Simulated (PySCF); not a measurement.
# Cl3Sn: levels of theory, part 2 of 4

Aim: for Cl3Sn, compare levels of theory; the runs are relaxation and vibrations and intensities.

PySCF 2.14.0; relaxation, b3lyp, def2-tzvpd, and further levels as typed in the inputs. Earlier steps stand in the parts before.

## Step 3: Vibrations and intensities: vibrations and intensities, b3lyp, def2-tzvpd

It takes the final geometry of step 2.

run.py reads:

```python
from pyscf import gto, dft
from pyscf.hessian import thermo
import numpy as np
mol = gto.M(atom="mol.xyz", basis="def2-tzvpd", charge=-1, verbose=4)
mol.set(ecp='def2-tzvpd').build()
mf = dft.RKS(mol, xc="b3lyp").density_fit().run(conv_tol=1e-9)
mol.verbose = 0; x = mol.atom_coords(); n = x.size; h = np.zeros((n, n + 3))
def point(d):
    m = mol.set_geom_(x + d.reshape(-1, 3), unit="Bohr", inplace=False); s = dft.RKS(m, xc="b3lyp").density_fit()
    s.grids.level = 4
    s.run(mf.make_rdm1(), conv_tol=1e-10); g = s.nuc_grad_method(); g.grid_response = True
    return np.append(g.kernel(), s.dip_moment(unit="AU", verbose=0))
for k in range(n): d = np.zeros(n); d[k] = 0.01; h[k] = (point(d) - point(-d)) / 0.02
H = (h[:, :n] + h[:, :n].T) / 2
f = thermo.harmonic_analysis(mol, H.reshape(mol.natm, 3, mol.natm, 3).transpose(0, 2, 1, 3))
print("harmonic vibrations: frequency (1/cm), infrared intensity (km/mol)")
for w, q in zip(f["freq_wavenumber"], f["norm_mode"]): t = q.ravel() @ h[:, n:]; print(f"  {w.real - w.imag:9.2f} {974.88 * t @ t:9.2f}")
```

The run is started by

```console
$ python run.py
```

Standard output:

```text
[INPUT] num. atoms = 4
[INPUT] num. electrons = 102
[INPUT] charge = -1
[INPUT] spin (= nelec alpha-beta = 2S) = 0
[INPUT] symmetry False subgroup None
[INPUT] Mole.unit = angstrom
[INPUT] Symbol           X                Y                Z      unit          X                Y                Z       unit  Magmom
[INPUT]  1 Sn    -0.009832680000   0.000000000000   0.128272920000 AA   -0.018581072270   0.000000000000   0.242400687998 Bohr   0.0
[INPUT]  2 Cl     2.185653550000   0.000000000000   1.346850660000 AA    4.130286612683   0.000000000000   2.545178878090 Bohr   0.0
[INPUT]  3 Cl    -1.106519460000   1.898135270000   1.352920360000 AA   -2.091018730902   3.586955807677   2.556648948748 Bohr   0.0
[INPUT]  4 Cl    -1.106519460000  -1.898135270000   1.352920360000 AA   -2.091018730902  -3.586955807677   2.556648948748 Bohr   0.0

nuclear repulsion = 658.160395701764
number of shells = 66
number of NR pGTOs = 313
number of NR cGTOs = 194
basis = def2-tzvpd
ecp = {}

WARN: ECP not specified. The basis set def2-tzvpd include an ECP. Recommended ECP: def2-TZVPD.

******** <class 'pyscf.df.df_jk.DFRKS'> ********
method = DFRKS
initial guess = minao
damping factor = 0
level_shift factor = 0
DIIS = <class 'pyscf.scf.diis.CDIIS'>
diis_start_cycle = 1
diis_space = 8
diis_damp = 0
SCF conv_tol = 1e-09
SCF conv_tol_grad = None
SCF max_cycles = 50
direct_scf = False
XC library pyscf.dft.libxc version 7.0.0
    S. Lehtola, C. Steigemann, M. J.T. Oliveira, and M. A.L. Marques.,  SoftwareX 7, 1–5 (2018)
XC functionals = b3lyp
    P. J. Stephens, F. J. Devlin, C. F. Chabalowski, and M. J. Frisch.,  J. Phys. Chem. 98, 11623 (1994)
radial grids:
    Treutler-Ahlrichs [JCP 102, 346 (1995); DOI:10.1063/1.469408] (M4) radial grids

becke partition: Becke, JCP 88, 2547 (1988); DOI:10.1063/1.454033
pruning grids: <function nwchem_prune at 0x70fc9917dbc0>
grids dens level: 3
symmetrized grids: False
atomic radii adjust function: <function treutler_atomic_radii_adjust at 0x70fc9917e8e0>
small_rho_cutoff = 0
Set gradient conv threshold to 3.16228e-05
Initial guess from minao.
tot grids = 78600
******** <class 'pyscf.df.df.DF'> ********
auxbasis = def2-tzvp-jkfit
init E= -1558.34134924138
  HOMO = -0.603250683252727  LUMO = -0.496250853440971  gap/eV = 2.91161
cycle= 1 E= -1593.50414669561  delta_E= -35.2  |g|= 2.94  |ddm|= 30.8
  HOMO = 0.168489158933019  LUMO = 0.186212699930908  gap/eV = 0.48228
cycle= 2 E= -1538.70352251348  delta_E= 54.8  |g|= 8.68  |ddm|= 67.2
  HOMO = -0.298754338745944  LUMO = -0.123214874519896  gap/eV = 4.77667
cycle= 3 E= -1594.82972601026  delta_E= -56.1  |g|= 1.42  |ddm|= 66.9
  HOMO = -0.0678586887045524  LUMO = 0.111772072598704  gap/eV = 4.88800
cycle= 4 E= -1595.30157745  delta_E= -0.472  |g|= 0.42  |ddm|= 2.67
  HOMO = -0.0998257071985394  LUMO = 0.101877062128594  gap/eV = 5.48861
cycle= 5 E= -1595.32875380405  delta_E= -0.0272  |g|= 0.183  |ddm|= 0.575
  HOMO = -0.108742873145815  LUMO = 0.0955245845891122  gap/eV = 5.55840
cycle= 6 E= -1595.33537428726  delta_E= -0.00662  |g|= 0.0636  |ddm|= 0.169
  HOMO = -0.102455333323602  LUMO = 0.0996120988893198  gap/eV = 5.49853
cycle= 7 E= -1595.33605096155  delta_E= -0.000677  |g|= 0.0241  |ddm|= 0.0728
  HOMO = -0.100538217473616  LUMO = 0.101605883885786  gap/eV = 5.50062
cycle= 8 E= -1595.3362099002  delta_E= -0.000159  |g|= 0.00373  |ddm|= 0.0415
  HOMO = -0.100269391655126  LUMO = 0.101661286764804  gap/eV = 5.49481
cycle= 9 E= -1595.33621340503  delta_E= -3.5e-06  |g|= 0.0013  |ddm|= 0.00465
  HOMO = -0.100262762026514  LUMO = 0.101651792347616  gap/eV = 5.49437
cycle= 10 E= -1595.33621371578  delta_E= -3.11e-07  |g|= 0.000175  |ddm|= 0.0013
  HOMO = -0.100292045916513  LUMO = 0.101626328183297  gap/eV = 5.49448
cycle= 11 E= -1595.3362137246  delta_E= -8.82e-09  |g|= 6.7e-05  |ddm|= 0.000227
  HOMO = -0.100292838556809  LUMO = 0.101627010927682  gap/eV = 5.49452
cycle= 12 E= -1595.33621372564  delta_E= -1.05e-09  |g|= 1.38e-05  |ddm|= 6.37e-05
  HOMO = -0.100292302899576  LUMO = 0.101627147394422  gap/eV = 5.49451
cycle= 13 E= -1595.33621372567  delta_E= -2.93e-11  |g|= 7.91e-06  |ddm|= 2.33e-05
  HOMO = -0.100292138573968  LUMO = 0.101627035744636  gap/eV = 5.49450
Extra cycle  E= -1595.33621372566  delta_E= 1.18e-11  |g|= 1.16e-05  |ddm|= 1.98e-05
converged SCF energy = -1595.33621372566
harmonic vibrations: frequency (1/cm), infrared intensity (km/mol)
      88.61      0.55
      88.99      0.55
     109.46      3.14
     250.63    104.02
     250.76    104.33
     280.58     41.95
```

It took 2.5 min on 4 threads of Intel Xeon 6975P-C (Granite Rapids), shared host.

Harmonic frequencies from the force constants, with isotope-averaged masses (PySCF's default) and rigid motions projected out (i: imaginary):

| mode | cm⁻¹ | IR (km/mol) |
| --- | --- | --- |
| 1 | 89 | 0.6 |
| 2 | 89 | 0.6 |
| 3 | 109 | 3.1 |
| 4 | 251 | 104.0 |
| 5 | 251 | 104.3 |
| 6 | 281 | 42.0 |

[end of part 2 of 4]
